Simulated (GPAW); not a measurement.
**NiAu3: relaxation of cell and atoms with PBEsol+D3**

The system is NiAu3.

```
Au Ni
1.0
     4.02817    0.00000    0.00000
     0.00000    4.02817    0.00000
     0.00000    0.00000    4.02817
Au Ni
3 1
Cartesian
  2.0141 2.0141 0.0000
  0.0000 2.0141 2.0141
  2.0141 0.0000 2.0141
  0.0000 0.0000 0.0000
```

The cell comes from a database or a generator and needn't be the stable form of this composition.

| Item | Value |
| --- | --- |
| Program | GPAW 26.7.0 |
| Task | relaxation of cell and atoms |
| Functional | PBEsol |
| Dispersion | D3 |
| Potentials or basis | PAW data sets generated in the run's folder for this functional |
| Cutoff | 600 eV |
| Basis | pw |
| k mesh | 5 × 5 × 5 |
| Occupations | fermi-dirac, width 0.05 eV |
| Spin | collinear spin, ferromagnetic start |
| Starting moments | [0.0, 0.0, 0.0, 1.0] μB |
| Maxiter | 150 |
| Optimizer | BFGS |
| Fmax | 0.02 eV/Å |
| Max steps | 60 |
| Convergence | density=1e-05 forces=0.0001 |

- Relaxed volume: 15.30 Å³/atom
- Relaxed cell: a = 3.941 Å, b = 3.941 Å, c = 3.941 Å, α = 90.00°, β = 90.00°, γ = 90.00°
- Space group after relaxing (to 0.05 Å): Pm-3m (No. 221)
- Energy gained by relaxing: 36.3 meV/atom
- Ionic steps: 4
- Pressure after relaxing: 0.0 GPa
- Band gap on the k mesh: none (metal or under the smearing width)
- Net moment: 0.00 μB per cell
- Dispersion energy per atom: -0.571 eV

The path:
```csv
step,energy change (eV),largest force (eV/Å),pressure (GPa),volume (Å³)
1,0.0000,0.0000,-10.57,65.36
2,-0.0459,0.0000,-8.94,64.61
3,-0.1445,0.0000,0.86,60.91
4,-0.1453,0.0000,-0.04,61.21
```

Final structure:
```yaml
crystal:
  lattice:
    - [3.94105, 0.00000, 0.00000]
    - [0.00000, 3.94105, 0.00000]
    - [0.00000, 0.00000, 3.94105]
  atoms:
    - { symbol: Au, position: [0.50000, 0.50000, 0.00000] }
    - { symbol: Au, position: [0.00000, 0.50000, 0.50000] }
    - { symbol: Au, position: [0.50000, 0.00000, 0.50000] }
    - { symbol: Ni, position: [0.00000, 0.00000, 0.00000] }
```

Levels at points of the mesh, in eV from the Fermi level:
Spin up:
| k point | band 22 | band 23 | band 24 | band 25 | band 26 | band 27 |
| --- | --- | --- | --- | --- | --- | --- |
| (0.00, 0.00, 0.00) | -0.20 | -0.20 | -0.20 | 1.05 | 1.05 | 1.05 |
Spin down:
| k point | band 22 | band 23 | band 24 | band 25 | band 26 | band 27 |
| --- | --- | --- | --- | --- | --- | --- |
| (0.00, 0.00, 0.00) | -0.20 | -0.20 | -0.20 | 1.05 | 1.05 | 1.05 |

It took 3 min on 1 thread of Arm Neoverse V2, on a shared host, peak memory 0.25 GiB.

Caveat: with this Au data set, volumes or pressures lay over 1.5 % or 2 GPa off other programs in two to four cells of ten; each step starts from the last one's moments, so a moment once lost doesn't come back; the stock nickel data set gives pressures a few GPa off other programs; the real-space grid changes only in steps as the cell moves; pairwise dispersion overbinds metals, which lowers pressure and volume. Spin-orbit coupling is left out, which matters for the levels of Au.
